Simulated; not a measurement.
# PNF2: the cell at several levels of theory, part 2 of 2

Plane waves. The steps go on from the part before.

## Step 3: Relaxation with r2SCAN+rVV10

Start: the result of step 2.

File input.yaml:

```yaml
crystal:
  lattice:
    - [4.3478099309, -2.6723973412, 0.0]
    - [4.3478099309, 2.6723973412, 0.0]
    - [0.0, 0.0, 4.9488365948]
  atoms:
    - { symbol: P, position: [0.8606235245, 0.1393764755, 0.0039943883] }
    - { symbol: P, position: [0.1393764755, 0.8606235245, 0.5039943883] }
    - { symbol: "N", position: [0.0965679703, 0.9034320297, 0.1907279123] }
    - { symbol: "N", position: [0.9034320297, 0.0965679703, 0.6907279123] }
    - { symbol: F, position: [0.8174933725, 0.4549518237, 0.0721388497] }
    - { symbol: F, position: [0.1825066275, 0.5450481763, 0.5721388497] }
    - { symbol: F, position: [0.5450481763, 0.1825066275, 0.0721388497] }
    - { symbol: F, position: [0.4549518237, 0.8174933725, 0.5721388497] }
kpoints:
  mp_grid: { grid: [6, 6, 6] }
hamiltonian:
  xc: r2scan
  dispersion: rvv10
scf:
  occupations: { method: fermi_dirac, width: 0.02 }
relax:
  f_tol: 0.005
  cell: {}
output:
  write_density: true
  write_potential: true
  elf: true
  volumetric_format: npy
```

Launch:

```console
> dft run input.yaml --threads 2 --pin off --max-ram 29491MiB --backend cpu --events-out ev --progress --plain --runs-dir out
```

Log:

```text
Engine: dft, x86_64-unknown-linux-gnu
Pseudopotentials: kind: paw
Pseudopotential: P, paw, valence charge 5, recommended cutoff 500 eV (meta_gga), P.paw
Pseudopotential: N, paw, valence charge 5, recommended cutoff 500 eV (meta_gga), N.paw
Pseudopotential: F, paw, valence charge 7, recommended cutoff 500 eV (meta_gga), F.paw
Functional definition: r2SCAN+rVV10
  parameter k0 = 0.174
  parameter k1 = 0.065
  parameter a1 = 4.9479
  exchange = r2scan_x(k0 = k0, k1 = k1, a1 = a1)
  correlation = r2scan_c + rvv10(11.95, 0.0093)
Crystal: 8 atoms, lattice volume = 115.002 Å³
Basis set: ecut = 500 eV, 2917 PW (Γ), exchange–correlation on 180×180×180 points (64 copies of the dense FFT grid, shifted against one another)
Bands: 32, of which v1, the nominal top of the filled ones, is band 24 counted from 1 (23 counted from 0)
Symmetry: 4 space group operations
Space group: Cmc21 (ITA 36), of the structure as read, at distance tolerance 4.9e-5 Å
k-points: 52 of 216 (time reversal used)
Non-local potential: P, projectors of the file, l = 0: 2, l = 1: 2, l = 2: 2
Non-local potential: N, projectors of the file, l = 0: 2, l = 1: 2, l = 2: 1
Non-local potential: F, projectors of the file, l = 0: 2, l = 1: 2, l = 2: 1
PAW form: soft (Blöchl's): semilocal exchange-correlation on the pseudo side does not see the compensation charge
rVV10 density: all electrons in the spheres
PAW frozen core: P, regenerated for the run's functional (the file was generated under x = pbe(κ = 0.804, μ = 0.2195149727645171), c = pbe(β = 0.06672455060314922))
PAW frozen core: N, regenerated for the run's functional (the file was generated under x = pbe(κ = 0.804, μ = 0.2195149727645171), c = pbe(β = 0.06672455060314922))
PAW frozen core: F, regenerated for the run's functional (the file was generated under x = pbe(κ = 0.804, μ = 0.2195149727645171), c = pbe(β = 0.06672455060314922))
PAW one-centre angular grid: P, 302 points (default); XC on 160 Gauss nodes
PAW one-centre angular grid: N, 302 points (default); XC on 160 Gauss nodes
PAW one-centre angular grid: F, 302 points (default); XC on 160 Gauss nodes
Initial density: superposition of atomic densities (neutral atoms: chi_scale 0, normalization atom), corrected by the library's trained network
Initial wavefunctions: pseudopotential atomic-orbital guess
Functional: x = r2scan, c = r2scan + rvv10(b = 11.95, C = 0.0093); τ floored in thin density (d = 2e-4 eV/Å³)
SCF iter   1: F=—  HF=-5527.712619 eV  |F-HF|=—  |Δ(HF+E_count)|=         —  Δρ=8.75e-3  dr2=8.38e-2  dr2_τ=7.70e-1  ethr=1.77e-3  ⟨swp⟩=7.4  Hψ=9501  notcnv=0
preconditioner: auto → Resta (q_TF=auto, 2.359 Å⁻¹)  ε∞=2.6  [insulator: Δε(μ)=6.269 eV  Ē_g=18.896 eV  σ=0.020 eV  W_gap=1.00  n_scr=22 (ndim 8)  ℏωp=24.0 eV  f_vac=0.211  D(μ)=0.00/eV (n_scr^D=0)  ε∞_Penn≈2.6]
SCF iter   2: F=—  HF=-5527.849420 eV  |F-HF|=—  |Δ(HF+E_count)|=   1.37e-1  Δρ=4.87e-3  dr2=1.57e-2  dr2_τ=1.70e-3  ethr=1.75e-4  ⟨swp⟩=3.0  Hψ=3762  notcnv=0  defer=147
SCF iter   3: F=—  HF=-5527.848764 eV  |F-HF|=—  |Δ(HF+E_count)|=   6.55e-4  Δρ=1.46e-3  dr2=1.51e-3  dr2_τ=2.31e-4  ethr=3.27e-5  ⟨swp⟩=2.1  Hψ=2739  notcnv=0  defer=147
SCF iter   4: F=—  HF=-5527.848787 eV  |F-HF|=—  |Δ(HF+E_count)|=   2.29e-5  Δρ=3.87e-4  dr2=9.20e-5  dr2_τ=3.48e-5  ethr=3.14e-6  ⟨swp⟩=2.0  Hψ=3032  notcnv=0  defer=147
SCF iter   5: F=—  HF=-5527.848787 eV  |F-HF|=—  |Δ(HF+E_count)|=   4.77e-7  Δρ=1.39e-4  dr2=9.16e-6  dr2_τ=3.09e-6  ethr=1.92e-7  ⟨swp⟩=3.0  Hψ=2636  notcnv=0  defer=147
SCF iter   6: F=—  HF=-5527.848794 eV  |F-HF|=—  |Δ(HF+E_count)|=   7.44e-6  Δρ=2.54e-5  dr2=6.40e-7  dr2_τ=4.54e-8  ethr=1.91e-8  ⟨swp⟩=2.1  Hψ=2499  notcnv=0  defer=147
SCF iter   7: F=-5527.848794 eV  HF=-5527.848794 eV  |F-HF|=1.42e-8  |Δ(HF+E_count)|=   5.10e-7  Δρ=5.67e-6  dr2=3.09e-8  dr2_τ=2.59e-9  ethr=2.08e-10  ⟨swp⟩=11.3  Hψ=11429  notcnv=0
SCF 1 converged in 7 iterations: F = -5527.848794 eV  dr2 = 3.09e-8
relax step   1: F+E_penalty+E_count = -5527.84879448 eV  Δ(F+E_penalty+E_count) = +0.000e0 eV  max|allowed force component| = 4.987e-1 eV/Å  Δτ_max = 0.0000 Å  P = -4.072 GPa  Ω = 115.002 Å³  (7 SCF iters, dr2 threshold 1.00e-7 eV, accepted)
Crystal: 8 atoms, lattice volume = 109.158 Å³
Basis set: ecut = 500 eV, 2763 PW (Γ), exchange–correlation on 180×180×180 points (64 copies of the dense FFT grid, shifted against one another)
rVV10 density: all electrons in the spheres
Initial density: handed on by an earlier stage of this run
Initial wavefunctions: those handed on with the density
iter 1 solved again at ethr=1.80e-4 eV; its pass at ethr=3.10e-3 eV (dr2=8.63e-2 eV) is discarded
SCF iter   1: F=—  HF=-5528.293603 eV  |F-HF|=—  |Δ(HF+E_count)|=         —  Δρ=1.18e-2  dr2=8.70e-2  dr2_τ=4.43e-1  ethr=1.80e-4  ⟨swp⟩=2.0  Hψ=9383  notcnv=0
preconditioner: auto → Resta (q_TF=auto, 2.379 Å⁻¹)  ε∞=2.7  [insulator: Δε(μ)=6.602 eV  Ē_g=18.998 eV  σ=0.020 eV  W_gap=1.00  n_scr=20 (ndim 8)  ℏωp=24.6 eV  f_vac=0.165  D(μ)=0.00/eV (n_scr^D=0)  ε∞_Penn≈2.7]
SCF iter   2: F=—  HF=-5527.897728 eV  |F-HF|=—  |Δ(HF+E_count)|=   3.96e-1  Δρ=5.60e-3  dr2=1.21e-2  dr2_τ=3.09e-3  ethr=1.80e-4  ⟨swp⟩=3.7  Hψ=3739  notcnv=0
SCF iter   3: F=—  HF=-5527.898906 eV  |F-HF|=—  |Δ(HF+E_count)|=   1.18e-3  Δρ=2.19e-3  dr2=2.36e-3  dr2_τ=2.99e-4  ethr=2.52e-5  ⟨swp⟩=3.0  Hψ=3108  notcnv=0  defer=145
SCF iter   4: F=—  HF=-5527.899225 eV  |F-HF|=—  |Δ(HF+E_count)|=   3.20e-4  Δρ=3.96e-4  dr2=1.19e-4  dr2_τ=1.26e-5  ethr=4.92e-6  ⟨swp⟩=2.3  Hψ=2778  notcnv=0  defer=145
SCF iter   5: F=—  HF=-5527.899240 eV  |F-HF|=—  |Δ(HF+E_count)|=   1.44e-5  Δρ=1.53e-4  dr2=1.24e-5  dr2_τ=1.94e-6  ethr=2.49e-7  ⟨swp⟩=2.0  Hψ=2652  notcnv=0  defer=145
SCF iter   6: F=-5527.899251 eV  HF=-5527.899250 eV  |F-HF|=2.90e-7  |Δ(HF+E_count)|=   1.06e-5  Δρ=2.10e-5  dr2=3.60e-7  dr2_τ=3.30e-8  ethr=1.67e-9  ⟨swp⟩=11.0  Hψ=13019  notcnv=0
SCF 2 converged in 6 iterations: F = -5527.899251 eV  dr2 = 3.60e-7
relax step   2: F+E_penalty+E_count = -5527.89925062 eV  Δ(F+E_penalty+E_count) = -5.046e-2 eV  max|allowed force component| = 2.953e-1 eV/Å  Δτ_max = 0.0391 Å  P = -2.302 GPa  Ω = 109.158 Å³  energy of the carried Pulay correction = +4.121e-3 eV  (6 SCF iters, dr2 threshold 8.00e-7 eV, accepted)
Crystal: 8 atoms, lattice volume = 101.191 Å³
Basis set: ecut = 500 eV, 2563 PW (Γ), exchange–correlation on 180×180×180 points (64 copies of the dense FFT grid, shifted against one another)
rVV10 density: all electrons in the spheres
iter 1 solved again at ethr=3.58e-4 eV; its pass at ethr=3.10e-3 eV (dr2=1.72e-1 eV) is discarded
SCF iter   1: F=—  HF=-5528.619840 eV  |F-HF|=—  |Δ(HF+E_count)|=         —  Δρ=1.71e-2  dr2=1.74e-1  dr2_τ=9.36e-1  ethr=3.58e-4  ⟨swp⟩=2.0  Hψ=9294  notcnv=0
preconditioner: auto → Resta (q_TF=auto, 2.409 Å⁻¹)  ε∞=2.8  [insulator: Δε(μ)=6.802 eV  Ē_g=19.268 eV  σ=0.020 eV  W_gap=1.00  n_scr=20 (ndim 8)  ℏωp=25.6 eV  f_vac=0.105  D(μ)=0.00/eV (n_scr^D=0)  ε∞_Penn≈2.8]
SCF iter   2: F=—  HF=-5527.909477 eV  |F-HF|=—  |Δ(HF+E_count)|=   7.10e-1  Δρ=8.32e-3  dr2=2.75e-2  dr2_τ=6.01e-3  ethr=3.58e-4  ⟨swp⟩=3.3  Hψ=3555  notcnv=0
SCF iter   3: F=—  HF=-5527.910543 eV  |F-HF|=—  |Δ(HF+E_count)|=   1.07e-3  Δρ=3.13e-3  dr2=4.98e-3  dr2_τ=6.24e-4  ethr=5.73e-5  ⟨swp⟩=3.7  Hψ=3664  notcnv=0  defer=152
SCF iter   4: F=—  HF=-5527.910956 eV  |F-HF|=—  |Δ(HF+E_count)|=   4.13e-4  Δρ=6.70e-4  dr2=3.01e-4  dr2_τ=3.21e-5  ethr=1.04e-5  ⟨swp⟩=2.8  Hψ=2785  notcnv=0  defer=152
SCF iter   5: F=—  HF=-5527.910981 eV  |F-HF|=—  |Δ(HF+E_count)|=   2.53e-5  Δρ=2.26e-4  dr2=2.52e-5  dr2_τ=3.94e-6  ethr=6.27e-7  ⟨swp⟩=2.1  Hψ=2701  notcnv=0  defer=152
SCF iter   6: F=-5527.911003 eV  HF=-5527.911002 eV  |F-HF|=3.92e-7  |Δ(HF+E_count)|=   2.14e-5  Δρ=3.15e-5  dr2=6.49e-7  dr2_τ=6.87e-8  ethr=1.67e-9  ⟨swp⟩=11.4  Hψ=13208  notcnv=0
SCF 3 converged in 6 iterations: F = -5527.911003 eV  dr2 = 6.49e-7
relax step   3: F+E_penalty+E_count = -5527.91100288 eV  Δ(F+E_penalty+E_count) = -1.175e-2 eV  max|allowed force component| = 1.102e-1 eV/Å  Δτ_max = 0.0589 Å  P = +1.043 GPa  Ω = 101.191 Å³  energy of the carried Pulay correction = +1.037e-2 eV  (6 SCF iters, dr2 threshold 8.00e-7 eV, accepted)
[... from here on, the SCF cycles and remarks between the steps are left out ...]
relax step   4: F+E_penalty+E_count = -5527.91635725 eV  Δ(F+E_penalty+E_count) = -5.354e-3 eV  max|allowed force component| = 4.484e-2 eV/Å  Δτ_max = 0.0471 Å  P = -0.070 GPa  Ω = 106.377 Å³  energy of the carried Pulay correction = +6.214e-3 eV  (7 SCF iters, dr2 threshold 8.00e-7 eV, accepted)
relax step   5: F+E_penalty+E_count = -5527.91763734 eV  Δ(F+E_penalty+E_count) = -1.280e-3 eV  max|allowed force component| = 2.866e-2 eV/Å  Δτ_max = 0.0086 Å  P = -0.036 GPa  Ω = 105.507 Å³  energy of the carried Pulay correction = +6.888e-3 eV  (6 SCF iters, dr2 threshold 1.26e-7 eV, accepted)
relax step   6: F+E_penalty+E_count = -5527.91784663 eV  Δ(F+E_penalty+E_count) = -2.093e-4 eV  max|allowed force component| = 1.109e-2 eV/Å  Δτ_max = 0.0018 Å  P = -0.004 GPa  Ω = 105.356 Å³  energy of the carried Pulay correction = +7.006e-3 eV  (5 SCF iters, dr2 threshold 5.13e-8 eV, accepted)
relax step   7: F+E_penalty+E_count = -5527.91787086 eV  Δ(F+E_penalty+E_count) = -2.423e-5 eV  max|allowed force component| = 9.380e-3 eV/Å  Δτ_max = 0.0018 Å  P = +0.005 GPa  Ω = 105.337 Å³  energy of the carried Pulay correction = +7.020e-3 eV  (6 SCF iters, dr2 threshold 7.69e-9 eV, accepted)
relax step   8: F+E_penalty+E_count = -5527.91788772 eV  Δ(F+E_penalty+E_count) = -1.686e-5 eV  max|allowed force component| = 6.477e-4 eV/Å  Δτ_max = 0.0005 Å  P = -0.001 GPa  Ω = 105.320 Å³  energy of the carried Pulay correction = +7.034e-3 eV  (5 SCF iters, dr2 threshold 5.50e-9 eV, accepted)
relax step   9: F+E_penalty+E_count = -5527.90900376 eV  Δ(F+E_penalty+E_count) = +8.884e-3 eV  max|allowed force component| = 1.274e-3 eV/Å  Δτ_max = 0.0000 Å  P = +0.043 GPa  Ω = 105.320 Å³  stress off target by 5.77e-2 GPa  SCF on the basis re-selected at this cell (its energy is not comparable with the rows above)  (7 SCF iters)
relax step  10: F+E_penalty+E_count = -5527.90883502 eV  Δ(F+E_penalty+E_count) = +1.687e-4 eV  max|allowed force component| = 7.156e-4 eV/Å  Δτ_max = 0.0027 Å  P = +0.004 GPa  Ω = 105.592 Å³  energy of the carried Pulay correction = -2.197e-4 eV  (6 SCF iters, dr2 threshold 8.34e-9 eV, accepted)
Basis set: ecut = 500 eV, 2663 PW (Γ), exchange–correlation on 180×180×180 points (64 copies of the dense FFT grid, shifted against one another)
rVV10 density: all electrons in the spheres
iter 1 solved again at ethr=3.09e-7 eV; its pass at ethr=3.10e-3 eV (dr2=1.48e-4 eV) is discarded
SCF iter   1: F=—  HF=-5527.909031 eV  |F-HF|=—  |Δ(HF+E_count)|=         —  Δρ=1.11e-5  dr2=1.30e-8  dr2_τ=4.49e-8  ethr=3.09e-7  ⟨swp⟩=4.3  Hψ=14979  notcnv=0
eigensolver tolerance schedule: the retry pair's looser diagonalisation over-reported the residual by 11409.65 of it (diagonalisation noise at an unbounded share of the residual, at the tolerance the schedule requests for it); recorded, not acted on — ethr = c·dr2/N_el stays at c = 1.0e-1
preconditioner: auto → Resta (q_TF=auto, 2.392 Å⁻¹)  ε∞=2.7  [insulator: Δε(μ)=6.539 eV  Ē_g=19.227 eV  σ=0.020 eV  W_gap=1.00  n_scr=20 (ndim 8)  ℏωp=25.0 eV  f_vac=0.157  D(μ)=0.00/eV (n_scr^D=0)  ε∞_Penn≈2.7]
SCF iter   2: F=—  HF=-5527.909028 eV  |F-HF|=—  |Δ(HF+E_count)|=   3.00e-6  Δρ=5.69e-6  dr2=3.77e-9  dr2_τ=1.05e-8  ethr=2.71e-11  ⟨swp⟩=4.2  Hψ=3760  notcnv=0
SCF iter   3: F=—  HF=-5527.909028 eV  |F-HF|=—  |Δ(HF+E_count)|=   1.86e-8  Δρ=9.24e-7  dr2=3.18e-10  dr2_τ=2.11e-10  ethr=7.84e-12  ⟨swp⟩=2.0  Hψ=2912  notcnv=0
SCF iter   4: F=-5527.909028 eV  HF=-5527.909028 eV  |F-HF|=9.09e-13  |Δ(HF+E_count)|=  1.83e-10  Δρ=2.05e-7  dr2=2.12e-11  dr2_τ=7.16e-12  ethr=1.00e-12  ⟨swp⟩=9.5  Hψ=9595  notcnv=0
SCF 11 converged in 4 iterations: F = -5527.909028 eV  dr2 = 2.12e-11
relax step  11: F+E_penalty+E_count = -5527.90902783 eV  Δ(F+E_penalty+E_count) = -1.928e-4 eV  max|allowed force component| = 7.263e-4 eV/Å  Δτ_max = 0.0000 Å  P = +0.002 GPa  Ω = 105.592 Å³  stress off target by 5.87e-3 GPa  SCF on the basis re-selected at this cell (its energy is not comparable with the rows above)  (4 SCF iters)
basis re-selected at this cell: Δ(F+E_penalty+E_count) = -1.928e-4 eV, ΔP = -0.002 GPa vs the last step (what re-selecting the basis moved, of the pressure what is left beyond the Pulay correction that the steps carried, after the strain that the cell walked since its last selection, with what the two solves' SCF thresholds leave and, on support functions, any second-order correction that the steps lacked; it is no measure of the basis error at this ecutwfc). The dense FFT grid was sized anew with the basis: this SCF ran on 45×45×45 points, the steps before it on 40×40×45, so part of this shift can come from that change (see relax.cell in the input reference). This SCF's stress stands 5.87e-3 GPa from its target on what of the cell is left free (relax.cell.stress_tol is 5.00e-2 GPa) and its largest allowed force component is 7.26e-4 eV/Å (relax.f_tol is 5.00e-3 eV/Å): within both
SCF converged after 4 iterations
Free energy (F): -5527.909028 eV
Harris-Foulkes:  -5527.909028 eV  (|F-HF|=9.09e-13)
Internal energy: -5527.909028 eV  (E = F + TS)
E sigma→0 (E₀):  -5527.909028 eV
Fermi energy:    5.006587 eV
--- Per-component energies (eV) ---
  E_band       = -369.339933
  E_kinetic    = 1261.769420
  E_local      = -3603.074123  (includes V_loc(G=0)·N_el)
  E_nonlocal   = 439.892062
  E_hartree    = 1292.253911
  E_xc         = -553.369988
  E_vxc        = -770.678874  (∫ρ·V_xc dr)
  E_paw        = -2222.620584  (= ΣΔE_a)
  E_vpaw       = -334.362221  (= ΣTr[D̂ρ^β])
  E_aug_tail   = 0.002659  (compensation charges beyond the density's cutoff)
  E_vtau       = 52.603317  (kinetic-family band-sum trace: ∫τ·v_τ [+ j·A + Jᵃ·Aᵃ] dr)
  E_ewald      = -2142.396005
  E_core_change = -0.366380  (= ΣΔE_core)
  E_smearing   = -0.000000  (= −TS)
  E_closure    = -0.000000  (closes the sum)
  Σ components = -5527.909028   (vs F -5527.909028, Δ=0.00e0)
--- Forces (eV/Å), atoms counted from 1 ---
  atom   1  P      0.00000000     0.00019771     0.00035848
  atom   2  P     -0.00000000    -0.00019771     0.00035848
  atom   3  N      0.00000000     0.00008672    -0.00011815
  atom   4  N     -0.00000000    -0.00008672    -0.00011815
  atom   5  F     -0.00021706    -0.00072630    -0.00011779
  atom   6  F      0.00021706     0.00072630    -0.00011779
  atom   7  F      0.00021706    -0.00072630    -0.00011779
  atom   8  F     -0.00021706     0.00072630    -0.00011779
  max |Σ_I F_I| component: 9.50e-6 eV/Å
--- Stress (GPa, compression-positive) ---
        0.005866       0.000000       0.000000
        0.000000       0.000011       0.000000
        0.000000       0.000000       0.000451
  P = ⅓ Tr σ = 0.0021 GPa (0.021 kbar)
--- Band table (eV; the first three rows and the last of 52) ---
  k-point 0: bands = ["-24.8173", "-24.6347", "-23.6635", "-23.6407", "-15.8575", "-13.6089", "-9.7554", "-6.8894", "-5.8034", "-5.7866", "-5.6105", "-5.1803", "-3.6501", "-3.5851", "-3.0641", "-2.8814", "-2.6808", "-2.2510", "-2.1328", "-1.9099", "-0.3001", "0.1068", "1.5875", "1.7125", "8.2520", "8.8639", "11.0468", "11.2119", "12.3939", "12.8115", "13.9725", "14.1539"]
  k-point 1: bands = ["-24.8048", "-24.6466", "-23.6619", "-23.6422", "-15.7585", "-13.8675", "-9.4569", "-7.0803", "-5.7622", "-5.7157", "-5.5326", "-5.2223", "-3.5849", "-3.5774", "-3.0633", "-2.8942", "-2.7236", "-2.2307", "-2.1314", "-2.0889", "-0.1948", "0.2054", "1.4682", "1.5318", "8.5307", "9.1857", "10.6928", "10.9612", "12.3542", "13.0169", "13.5847", "13.8567"]
  k-point 2: bands = ["-24.7707", "-24.6794", "-23.6575", "-23.6462", "-15.4674", "-14.4269", "-8.8053", "-7.5315", "-5.6489", "-5.5421", "-5.4160", "-5.3370", "-3.4937", "-3.4352", "-3.0834", "-2.9082", "-2.8128", "-2.5523", "-2.1892", "-2.1354", "0.1131", "0.4644", "1.0954", "1.1726", "9.1485", "10.0502", "10.3751", "10.5250", "11.9493", "12.5301", "13.2007", "13.4739"]
  k-point 51: bands = ["-24.6788", "-24.6788", "-23.7028", "-23.7028", "-15.0548", "-15.0548", "-8.0354", "-8.0354", "-5.3249", "-5.3249", "-5.2418", "-5.2418", "-3.4533", "-3.4533", "-3.0468", "-3.0468", "-3.0233", "-3.0233", "-2.2780", "-2.2780", "0.5468", "0.5468", "0.7820", "0.7820", "9.9190", "9.9190", "10.6443", "10.6443", "11.9916", "11.9916", "14.5454", "14.5454"]
--- Relaxed structure (9 steps of the walk, 9 accepted, 2 SCFs on fresh bases) ---
  F+E_penalty+E_count = -5527.90902783 eV   max|allowed force component| = 7.263e-4 eV/Å   (the final SCF, on the basis selected at the relaxed cell)
  cell:  # Å, volume = 105.5916 Å³
    - [4.185216649505139, -2.5706934328723445, 6.894717941785265e-18]
    - [4.185216649505139, 2.5706934328723445, -6.8947179417852665e-18]
    - [-4.899841647384958e-34, -1.2767873974088603e-17, 4.9071697931057585]
  atoms:
    - { symbol: P, position: [0.8559838708562699, 0.14401612914373008, 0.0033241834185966986] }
    - { symbol: P, position: [0.14401612914373008, 0.8559838708562699, 0.5033241834185966] }
    - { symbol: N, position: [0.09985992540487121, 0.9001400745951288, 0.18987600307038444] }
    - { symbol: N, position: [0.9001400745951288, 0.09985992540487121, 0.6898760030703843] }
    - { symbol: F, position: [0.8119249372860949, 0.4679745209048761, 0.07289990675550945] }
    - { symbol: F, position: [0.188075062713905, 0.5320254790951238, 0.5728999067555094] }
    - { symbol: F, position: [0.5320254790951238, 0.188075062713905, 0.07289990675550945] }
    - { symbol: F, position: [0.4679745209048761, 0.8119249372860949, 0.5728999067555094] }
```

It took 3 min on 2 threads of AMD EPYC 7R13 (Zen 3), shared host; peak memory 0.87 GiB.

The path of the relaxation:

| step | energy change (meV/atom) | largest force (eV/Å) | pressure (GPa) | volume (Å³/atom) |
| --- | --- | --- | --- | --- |
| 1 | 0.0 | 0.4987 | -4.07 | 14.375 |
| 2 | -6.3 | 0.2953 | -2.30 | 13.645 |
| 3 | -7.8 | 0.1103 | 1.04 | 12.649 |
| 4 | -8.4 | 0.0448 | -0.07 | 13.297 |
| 5 | -8.6 | 0.0287 | -0.04 | 13.188 |
| 6 | -8.6 | 0.0111 | 0.00 | 13.169 |
| 7 | -8.6 | 0.0094 | 0.01 | 13.167 |
| 8 | -8.6 | 0.0006 | 0.00 | 13.165 |
| 9 | -7.5 | 0.0013 | 0.04 | 13.165 |
| 10 | -7.5 | 0.0007 | 0.00 | 13.199 |
| 11 | -7.5 | 0.0007 | 0.00 | 13.199 |

Step 9 solves the same cell on a plane-wave basis chosen anew, so the energy can jump there without a move.

The table lists every geometry solved, with passes on a fresh basis, whose energies don't compare exactly with the rows above.

|  | before | after | change |
| --- | --- | --- | --- |
| a (Å) | 8.696 | 8.370 | -3.74 % |
| b (Å) | 5.345 | 5.141 | -3.81 % |
| c (Å) | 4.949 | 4.907 | -0.84 % |
| volume (Å³/atom) | 14.375 | 13.199 | -8.18 % |
| shortest distance (Å) | 1.561 | 1.544 | -1.07 % |
| space group | Cmc2_1 | Cmc2_1 | same |

## Step 4: The cells side by side

This closing draws on all 2 parts.

```
       level  a (Å)  b (Å)  c (Å)  volume (Å³/atom)  space group  SCF geometries
  PBE-D3(BJ)  8.696  5.345  4.949            14.375       Cmc2_1              13
r2SCAN+rVV10  8.370  5.141  4.907            13.199       Cmc2_1              11
```

**Reading.** The first relaxation changed the volume by +1.2 % from the start. r2SCAN+rVV10 gives the smallest cell and PBE-D3(BJ) the largest; they differ by 8.9 % in volume, a mean of 2.9 % in length.
